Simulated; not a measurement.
# KRuSe3: what a guessed cell relaxes into, part 3 of 3

Where does this trial cell of KRuSe3 go when cell and atoms are let free?

DFT PBE, scalar-relativistic, plane waves, PAW.

### 5 Variant: ecutwfc 22.0 Ry

The input, input.yaml:

```yaml
crystal:
  lattice:
    - [5.5053870044, 0.0, 0.0]
    - [0.0, 5.5053870044, 0.0]
    - [0.0, 0.0, 5.5053870044]
  atoms:
    - { symbol: K, position: [0.0, 0.0, 0.0] }
    - { symbol: Ru, position: [0.5, 0.5, 0.5], spin: 3.44 }
    - { symbol: Se, position: [0.5, 0.0, 0.0], spin: -0.27 }
    - { symbol: Se, position: [0.0, 0.5, 0.0], spin: -0.27 }
    - { symbol: Se, position: [0.0, 0.0, 0.5], spin: -0.27 }
basis:
  ecutwfc: "22.0 Ry"
kpoints:
  mp_grid: { grid: [8, 8, 8] }
hamiltonian:
  xc: pbe
scf:
  occupations: { method: gaussian, width: 0.1 }
output:
  forces: true
  eigenvalues: true
  stress: true
magnetization:
  spin_polarized: true
relax:
  adjacent_minimum: "off"
  f_tol: 0.01
  max_steps: 80
  cell: { stress_tol: 0.05 }
```

Run with:

```sh
$ dft run input.yaml --threads 1 --pin off --max-ram 2048MiB --backend cpu --events-out ev --progress --plain --runs-dir out
```

What it wrote:

```text
Warning: basis.ecutwfc = 299.325248705868 eV is below the records' recommended 420 eV, and the density's cutoff is lower with it unless basis.ecutrho_ratio is high enough to keep the records' density cutoff: compare with a run at a higher cutoff
Warning: RAYON_NUM_THREADS=1 ignored (pool sized by the plan → 1); use --threads N
The last accepted step is kept in <dir> (removed where the run ends without a failure and the disk answers)
Engine: dft, aarch64-unknown-linux-gnu
Pseudopotentials: kind: paw
Pseudopotential: K, paw, valence charge 9, recommended cutoff 420 eV (normal), K.paw
Pseudopotential: Ru, paw, valence charge 16, recommended cutoff 420 eV (normal), Ru.paw
Pseudopotential: Se, paw, valence charge 16, recommended cutoff 420 eV (normal), Se.paw
Functional definition: PBE
  parameter kappa = 0.804
  parameter beta = 0.06672455060314922
  exchange = pbe_x(kappa = kappa, mu = beta*pi^2/3)
  correlation = pbe_c(beta = beta)
Crystal: 5 atoms, lattice volume = 166.864 Å³
Basis set: ecut = 299.325248705868 eV, 1935 PW (Γ), exchange–correlation on 64×64×64 points (8 copies of the dense FFT grid, shifted against one another)
Bands: 47, of which v1, the nominal top of the filled ones, is band 37 counted from 1 (36 counted from 0)
Symmetry: 48 space group operations
Space group: Pm-3m (ITA 221), of the structure as read, at distance tolerance 5.5e-5 Å
Magnetic group: BNS 221.92 (UNI 1594), of the structure as read, at distance tolerance 5.5e-5 Å
k-points: 35 of 512
Non-local potential: K, projectors of the file, l = 0: 3, l = 1: 2, l = 2: 2
Non-local potential: Ru, projectors of the file, l = 0: 3, l = 1: 2, l = 2: 2, l = 3: 1
Non-local potential: Se, projectors of the file, l = 0: 2, l = 1: 2, l = 2: 3, l = 3: 1
PAW form: soft (Blöchl's): semilocal exchange-correlation on the pseudo side does not see the compensation charge
PAW one-centre angular grid: K, 110 points (default); XC on 64 Gauss nodes
PAW one-centre angular grid: Ru, 590 points (default); XC on 64 Gauss nodes
PAW one-centre angular grid: Se, 590 points (default); XC on 64 Gauss nodes
Initial density: superposition of atomic densities (chi_scale 0.1, normalization cell, long waves kept (reshape's long-wave potential 0.00 eV rms))
Starting moments: Σ|m| = 4.25 μB on 4 of 5 sites
Initial wavefunctions: pseudopotential atomic-orbital guess
Functional: x = pbe(κ = 0.804, μ = 0.2195149727645171), c = pbe(β = 0.06672455060314922)
SCF iter   1: F=—  HF=-23817.048468 eV  |F-HF|=—  |Δ(HF+E_count)|=         —  Δρ=2.49e-2 (↑2.09e-2 ↓2.49e-2)  dr2=8.66e0  dr2_m=9.45e-2  M=2.720 μB ∫|m|=4.148 μB  β_m=0.30  ethr=3.10e-3  ⟨swp⟩=7.2  Hψ=12962  notcnv=0  defer=29
Mixer restart at iter 1: flushing history
preconditioner: auto → Kerker (q_TF=auto, 2.377 Å⁻¹)  [metal: Δε(μ)=0.005 eV  Ē_g=9.455 eV  σ=0.100 eV  W_gap=0.03  n_scr=32 (ndim 8)  ℏωp=16.5 eV  f_vac=0.031  D(μ)=12.14/eV (n_scr^D=146)]
spin=Collinear: Kerker preconditioning applied to the charge; magnetization (m = ρ↑ − ρ↓) channel mixes plain (no charge-response kernel on spin).
SCF iter   2: F=—  HF=-23816.371382 eV  |F-HF|=—  |Δ(HF+E_count)|=   6.77e-1  Δρ=1.95e-2 (↑1.56e-2 ↓1.95e-2)  dr2=5.95e0  dr2_m=7.97e-2  M=2.777 μB ∫|m|=4.219 μB  β_m=0.65  ethr=3.10e-3  ⟨swp⟩=2.5  Hψ=4252  notcnv=0  defer=196
SCF iter   3: F=—  HF=-23814.721036 eV  |F-HF|=—  |Δ(HF+E_count)|=    1.65e0  Δρ=8.11e-3 (↑6.44e-3 ↓8.11e-3)  dr2=6.47e-1  dr2_m=1.30e-2  M=2.793 μB ∫|m|=4.318 μB  β_m=0.82  ethr=3.10e-3  ⟨swp⟩=3.7  Hψ=5713  notcnv=0  defer=205
SCF iter   4: F=—  HF=-23814.725605 eV  |F-HF|=—  |Δ(HF+E_count)|=   4.57e-3  Δρ=9.02e-3 (↑3.28e-3 ↓9.02e-3)  dr2=1.21e-1  dr2_m=3.62e-2  M=2.604 μB ∫|m|=4.098 μB  β_m=0.91  ethr=8.86e-4  ⟨swp⟩=3.4  Hψ=6843  notcnv=0  defer=196
SCF iter   5: F=—  HF=-23814.889193 eV  |F-HF|=—  |Δ(HF+E_count)|=         —  Δρ=7.70e-3 (↑1.84e-3 ↓7.70e-3)  dr2=1.58e-1  dr2_m=2.68e-2  M=2.569 μB ∫|m|=3.732 μB  β_m=0.91  ethr=1.66e-4  ⟨swp⟩=2.0  Hψ=6332  notcnv=0  defer=196
Mixer restart at iter 5: flushing history
SCF iter   6: F=—  HF=-23814.893902 eV  |F-HF|=—  |Δ(HF+E_count)|=   4.71e-3  Δρ=2.08e-3 (↑1.83e-3 ↓2.08e-3)  dr2=1.31e-2  dr2_m=1.53e-3  M=2.637 μB ∫|m|=3.703 μB  β_m=0.92  ethr=1.66e-4  ⟨swp⟩=2.0  Hψ=6814  notcnv=0  defer=194
SCF iter   7: F=—  HF=-23814.892074 eV  |F-HF|=—  |Δ(HF+E_count)|=   1.83e-3  Δρ=8.38e-4 (↑4.71e-4 ↓8.38e-4)  dr2=1.66e-3  dr2_m=2.65e-4  M=2.657 μB ∫|m|=3.711 μB  β_m=0.87  ethr=1.80e-5  ⟨swp⟩=2.0  Hψ=6073  notcnv=0  defer=194
SCF iter   8: F=—  HF=-23814.893535 eV  |F-HF|=—  |Δ(HF+E_count)|=   1.46e-3  Δρ=9.77e-4 (↑3.09e-4 ↓9.77e-4)  dr2=4.71e-3  dr2_m=4.40e-4  M=2.677 μB ∫|m|=3.751 μB  β_m=0.94  ethr=2.27e-6  ⟨swp⟩=2.0  Hψ=5786  notcnv=0  defer=199
SCF iter   9: F=—  HF=-23814.894332 eV  |F-HF|=—  |Δ(HF+E_count)|=   7.97e-4  Δρ=3.30e-4 (↑1.31e-4 ↓3.30e-4)  dr2=1.03e-3  dr2_m=3.38e-5  M=2.671 μB ∫|m|=3.756 μB  β_m=0.97  ethr=2.27e-6  ⟨swp⟩=2.0  Hψ=3914  notcnv=0  defer=200
SCF iter  10: F=—  HF=-23814.894360 eV  |F-HF|=—  |Δ(HF+E_count)|=   2.77e-5  Δρ=1.95e-4 (↑4.03e-5 ↓1.95e-4)  dr2=1.39e-4  dr2_m=1.29e-5  M=2.667 μB ∫|m|=3.739 μB  β_m=0.83  ethr=1.41e-6  ⟨swp⟩=2.0  Hψ=3758  notcnv=0  defer=203
SCF iter  11: F=—  HF=-23814.894370 eV  |F-HF|=—  |Δ(HF+E_count)|=   1.01e-5  Δρ=6.60e-5 (↑1.82e-5 ↓6.60e-5)  dr2=1.88e-5  dr2_m=1.76e-6  M=2.670 μB ∫|m|=3.737 μB  β_m=0.92  ethr=1.91e-7  ⟨swp⟩=2.0  Hψ=3651  notcnv=0  defer=203
SCF iter  12: F=—  HF=-23814.894507 eV  |F-HF|=—  |Δ(HF+E_count)|=   1.37e-4  Δρ=2.21e-5 (↑1.08e-5 ↓2.21e-5)  dr2=4.53e-6  dr2_m=1.68e-7  M=2.673 μB ∫|m|=3.737 μB  β_m=0.96  ethr=2.58e-8  ⟨swp⟩=2.0  Hψ=4230  notcnv=0  defer=203
SCF iter  13: F=—  HF=-23814.894507 eV  |F-HF|=—  |Δ(HF+E_count)|=   2.67e-7  Δρ=8.13e-6 (↑4.17e-6 ↓8.13e-6)  dr2=4.80e-7  dr2_m=2.87e-8  M=2.673 μB ∫|m|=3.736 μB  β_m=0.98  ethr=6.20e-9  ⟨swp⟩=1.0  Hψ=3292  notcnv=0  defer=203
SCF iter  14: F=—  HF=-23814.894507 eV  |F-HF|=—  |Δ(HF+E_count)|=   7.72e-8  Δρ=2.36e-6 (↑1.05e-6 ↓2.36e-6)  dr2=2.84e-8  dr2_m=1.68e-9  M=2.673 μB ∫|m|=3.735 μB  β_m=0.99  ethr=6.57e-10  ⟨swp⟩=2.0  Hψ=3914  notcnv=0  defer=203
SCF iter  15: F=-23814.894507 eV  HF=-23814.894507 eV  |F-HF|=6.26e-10  |Δ(HF+E_count)|=   5.73e-9  Δρ=5.52e-7 (↑2.92e-7 ↓5.52e-7)  dr2=1.37e-9  dr2_m=1.09e-10  M=2.673 μB ∫|m|=3.735 μB  ethr=3.89e-11  ⟨swp⟩=9.6  Hψ=13272  notcnv=0
SCF 1 converged in 15 iterations: F = -23814.894507 eV  dr2 = 1.37e-9
relax step   1: F+E_penalty+E_count = -23814.89450724 eV  Δ(F+E_penalty+E_count) = +0.000e0 eV  max|allowed force component| = 6.466e-28 eV/Å  Δτ_max = 0.0000 Å  P = +0.041 GPa  Ω = 166.864 Å³  (15 SCF iters, dr2 threshold 1.00e-7 eV, accepted)
Initial density: handed on by an earlier stage of this run
Starting moments: Σ|m| = 4.25 μB on 4 of 5 sites; this step starts from the density that it was given
Initial wavefunctions: pseudopotential atomic-orbital guess (no wavefunctions were taken with the density)
iter 1 solved again at ethr=1.50e-7 eV; its pass at ethr=3.10e-3 eV (dr2=1.09e-4 eV) is discarded
SCF iter   1: F=—  HF=-23814.894506 eV  |F-HF|=—  |Δ(HF+E_count)|=         —  Δρ=3.31e-7 (↑3.24e-7 ↓3.31e-7)  dr2=8.37e-10  dr2_m=2.50e-11  M=2.673 μB ∫|m|=3.735 μB  β_m=0.65  ethr=1.50e-7  ⟨swp⟩=3.0  Hψ=20742  notcnv=0
eigensolver tolerance schedule: the retry pair's looser diagonalisation over-reported the residual by 130492.55 of it (diagonalisation noise at an unbounded share of the residual, at the tolerance the schedule requests for it); recorded, not acted on — ethr = c·dr2/N_el stays at c = 1.0e-1
preconditioner: auto → Kerker (q_TF=auto, 1.881 Å⁻¹)  [metal: Δε(μ)=0.007 eV  Ē_g=9.052 eV  σ=0.100 eV  W_gap=0.04  n_scr=18 (ndim 8)  ℏωp=16.5 eV  f_vac=0.034  D(μ)=8.01/eV (n_scr^D=80)]
spin=Collinear: Kerker preconditioning applied to the charge; magnetization (m = ρ↑ − ρ↓) channel mixes plain (no charge-response kernel on spin).
SCF iter   2: F=—  HF=-23814.894507 eV  |F-HF|=—  |Δ(HF+E_count)|=   1.11e-6  Δρ=2.38e-7 (↑1.64e-7 ↓2.38e-7)  dr2=3.28e-10  dr2_m=1.26e-11  M=2.673 μB ∫|m|=3.735 μB  β_m=0.65  ethr=1.15e-12  ⟨swp⟩=3.1  Hψ=7724  notcnv=0
SCF iter   3: F=—  HF=-23814.894507 eV  |F-HF|=—  |Δ(HF+E_count)|=  3.42e-10  Δρ=1.54e-7 (↑1.09e-7 ↓1.54e-7)  dr2=1.42e-10  dr2_m=6.54e-12  M=2.673 μB ∫|m|=3.735 μB  β_m=0.82  ethr=1.00e-12  ⟨swp⟩=2.5  Hψ=5068  notcnv=0
SCF iter   4: F=—  HF=-23814.894507 eV  |F-HF|=—  |Δ(HF+E_count)|=  2.66e-10  Δρ=4.69e-8 (↑4.30e-8 ↓4.69e-8)  dr2=1.36e-11  dr2_m=1.16e-12  M=2.673 μB ∫|m|=3.735 μB  β_m=0.88  ethr=1.00e-12  ⟨swp⟩=2.0  Hψ=3840  notcnv=0
SCF iter   5: F=-23814.894507 eV  HF=-23814.894507 eV  |F-HF|=0.00e0  |Δ(HF+E_count)|=  1.09e-11  Δρ=1.44e-8 (↑1.44e-8 ↓1.25e-8)  dr2=1.44e-12  dr2_m=2.17e-14  M=2.673 μB ∫|m|=3.735 μB  ethr=1.00e-12  ⟨swp⟩=2.9  Hψ=10379  notcnv=0
SCF 2 converged in 5 iterations: F = -23814.894507 eV  dr2 = 1.44e-12
relax step   2: F+E_penalty+E_count = -23814.89450724 eV  Δ(F+E_penalty+E_count) = -7.494e-10 eV  max|allowed force component| = 2.421e-28 eV/Å  Δτ_max = 0.0000 Å  P = +0.041 GPa  Ω = 166.864 Å³  stress off target by 4.06e-2 GPa  SCF on the basis re-selected at this cell (its energy is not comparable with the rows above)  (5 SCF iters)
basis re-selected at this cell: Δ(F+E_penalty+E_count) = -7.494e-10 eV, ΔP = -0.000 GPa vs the last step (what re-selecting the basis moved, of the pressure what is left beyond the Pulay correction that the steps carried, after the strain that the cell walked since its last selection, with what the two solves' SCF thresholds leave and, on support functions, any second-order correction that the steps lacked; it is no measure of the basis error at this ecutwfc). This SCF's stress stands 4.06e-2 GPa from its target on what of the cell is left free (relax.cell.stress_tol is 5.00e-2 GPa) and its largest allowed force component is 2.42e-28 eV/Å (relax.f_tol is 1.00e-2 eV/Å): within both
SCF converged after 5 iterations
Magnetization: 2.6735 μB (37.8367 up, 35.1633 down)
Absolute magnetization: 3.7181 μB (∫|ρ↑−ρ↓|, with the PAW one-centre terms)
Spin contamination: 0.6868 ħ² per cell (⟨S²⟩ above its minimum at these occupations)
Per-site moments (μB) at R_I (Å): [(-0.010693622367281717, 1.1354860696574998), (3.1357345464218125, 1.6058197995953571), (-0.11729929901798723, 1.1354860696574998), (-0.1172992990179873, 1.1354860696574998), (-0.11729929901798741, 1.1354860696574998)]
Free energy (F): -23814.894507 eV
Harris-Foulkes:  -23814.894507 eV  (|F-HF|=0.00e0)
Internal energy: -23814.854437 eV  (E = F + TS)
E sigma→0 (E₀):  -23814.874472 eV
Entropy (-TS):   -0.040070 eV (-8.014 meV/atom)
Fermi energy:    4.323496 eV
--- Per-component energies (eV) ---
  E_band       = -1717.025848
  E_kinetic    = 1118.844351
  E_local      = -10981.348542  (includes V_loc(G=0)·N_el)
  E_nonlocal   = -1416.350015
  E_hartree    = 4929.190970
  E_xc         = -627.930179
  E_vxc        = -684.114514  (∫ρ·V_xc dr)
  E_paw        = -9986.385732  (= ΣΔE_a)
  E_vpaw       = 387.560140  (= ΣTr[D̂ρ^β])
  E_aug_tail   = 0.000856  (compensation charges beyond the density's cutoff)
  E_ewald      = -6850.876147
  E_smearing   = -0.040070  (= −TS)
  E_closure    = -0.000000  (closes the sum)
  Σ components = -23814.894507   (vs F -23814.894507, Δ=0.00e0)
--- Forces (eV/Å), atoms counted from 1 ---
  atom   1  K      0.00000000     0.00000000     0.00000000
  atom   2  Ru     0.00000000    -0.00000000     0.00000000
  atom   3  Se    -0.00000000    -0.00000000     0.00000000
  atom   4  Se     0.00000000     0.00000000     0.00000000
  atom   5  Se    -0.00000000    -0.00000000    -0.00000000
  max |Σ_I F_I| component: 3.04e-28 eV/Å
--- Stress (GPa, compression-positive) ---
        0.040587       0.000000       0.000000
        0.000000       0.040587       0.000000
        0.000000       0.000000       0.040587
  P = ⅓ Tr σ = 0.0406 GPa (0.406 kbar)
--- Band table (eV; the first three rows and the last of 70) ---
  k-point 0 ↑: bands = ["-69.0876", "-42.7098", "-42.7098", "-42.7085", "-42.7085", "-42.7085", "-42.7073", "-42.6793", "-42.6793", "-42.6793", "-42.6755", "-42.6755", "-42.6755", "-42.6732", "-42.6725", "-42.6725", "-39.1509", "-39.1509", "-39.1509", "-23.7968", "-7.6550", "-7.6550", "-7.6550", "-7.4294", "-6.8764", "-6.8764", "2.1202", "2.1202", "2.1202", "2.6107", "2.6107", "2.8077", "2.8077", "2.8077", "3.9665", "3.9665", "3.9665", "4.4216", "4.9138", "4.9138", "4.9138", "10.0921", "10.0921", "10.0921", "10.9339", "10.9339", "11.0734"]
  k-point 1 ↑: bands = ["-69.0877", "-42.7101", "-42.7094", "-42.7094", "-42.7094", "-42.7091", "-42.7081", "-42.6799", "-42.6799", "-42.6799", "-42.6768", "-42.6768", "-42.6762", "-42.6735", "-42.6730", "-42.6725", "-39.1521", "-39.1521", "-39.1520", "-23.7967", "-7.8977", "-7.6545", "-7.6545", "-7.3174", "-6.8750", "-6.6952", "2.0772", "2.0772", "2.1181", "2.5718", "2.6183", "2.6967", "2.8725", "2.8725", "3.9430", "3.9430", "3.9824", "4.3033", "4.8762", "4.8762", "5.0247", "10.1066", "10.1947", "10.1947", "10.2151", "11.0397", "11.0397"]
  k-point 2 ↑: bands = ["-69.0876", "-42.7095", "-42.7093", "-42.7093", "-42.7092", "-42.7089", "-42.7081", "-42.6795", "-42.6791", "-42.6791", "-42.6778", "-42.6778", "-42.6763", "-42.6733", "-42.6725", "-42.6724", "-39.1517", "-39.1517", "-39.1516", "-23.7963", "-8.1899", "-7.6527", "-7.6527", "-7.2647", "-6.8716", "-6.3287", "2.0001", "2.0001", "2.1205", "2.4862", "2.5027", "2.6446", "3.0269", "3.0269", "3.8247", "3.8568", "3.8568", "4.0166", "4.8103", "4.8103", "5.4910", "9.3264", "10.1549", "10.1937", "10.1937", "11.3372", "11.3372"]
  k-point 34 ↓: bands = ["-67.0266", "-42.7250", "-42.7247", "-42.7247", "-42.7247", "-42.7242", "-42.7242", "-42.6960", "-42.6960", "-42.6960", "-42.6951", "-42.6951", "-42.6951", "-42.6915", "-42.6915", "-42.6915", "-36.9423", "-36.9423", "-36.9423", "-23.8039", "-8.5000", "-8.5000", "-8.5000", "-5.9681", "-5.9681", "-5.9681", "1.9265", "2.0162", "2.0162", "2.0162", "3.5586", "3.5586", "4.1699", "4.1699", "4.6805", "4.6805", "4.6805", "4.7339", "4.7339", "4.7339", "5.5493", "11.3182", "11.3182", "11.3182", "11.8222", "11.8222", "11.8222"]
--- Relaxed structure (1 steps of the walk, 1 accepted, 1 SCFs on fresh bases) ---
  F+E_penalty+E_count = -23814.89450724 eV   max|allowed force component| = 2.421e-28 eV/Å   (the final SCF, on the basis selected at the relaxed cell)
  cell:  # Å, volume = 166.8643 Å³
    - [5.5053870044, 0.0, 0.0]
    - [0.0, 5.5053870044, 0.0]
    - [0.0, 0.0, 5.5053870044]
  atoms:
    - { symbol: K, position: [0.0, 0.0, 0.0] }
    - { symbol: Ru, position: [0.49999999999999994, 0.49999999999999994, 0.49999999999999994] }
    - { symbol: Se, position: [0.49999999999999994, 0.0, 0.0] }
    - { symbol: Se, position: [0.0, 0.49999999999999994, 0.0] }
    - { symbol: Se, position: [0.0, 0.0, 0.49999999999999994] }
```

Wall time 49 s (1 thread of Arm Neoverse V1, shared host); peak memory 0.54 GiB.

| run | ending | energy change | pressure (GPa) | gap (eV) | abs. moment (μB) | force (eV/Å) | cycles | time |
| --- | --- | --- | --- | --- | --- | --- | --- | --- |
| step 4 | converged | 0 | 0.0 | 0.00 | 3.72 | 0.00 | - | 96 s |
| variant | converged | +53.8 meV/atom | 0.0 | 0.00 | 3.72 | 0.00 | - | 49 s |

Changing the cutoff moves the energy by +53.8 meV/atom. The lower cutoff gives the higher energy: the smaller basis describes the state less well. The log warns that the cutoff is under what these potentials recommend, so the shift is basis error. The variant is not converged in its settings.

### 6 What came out

The summary covers parts 1 to 3. Changes of volume or cell count from the first structure of part 1.

| quantity | value |
| --- | --- |
| symmetry at the end (tolerance 0.05 Å) | space group Pm-3m (No. 221) |
| conventional cell | a = 5.505 Å, b = 5.505 Å, c = 5.505 Å, α = 90.00°, β = 90.00°, γ = 90.00° |
| volume | 33.37 Å³/atom |
| energy over the elements | +1.71 eV/atom |
| gap on the mesh | none (metal) |
| total moment | 2.67 μB/cell |

In words: The space group Pm-3m (No. 221) is kept, and the volume per atom grows by 21.5 % from the first guess. The formation energy is positive, so the separate elements lie lower. No finished test with a distortion of lower symmetry is shown, so the end may be a saddle point. Other magnetic orders were not searched.
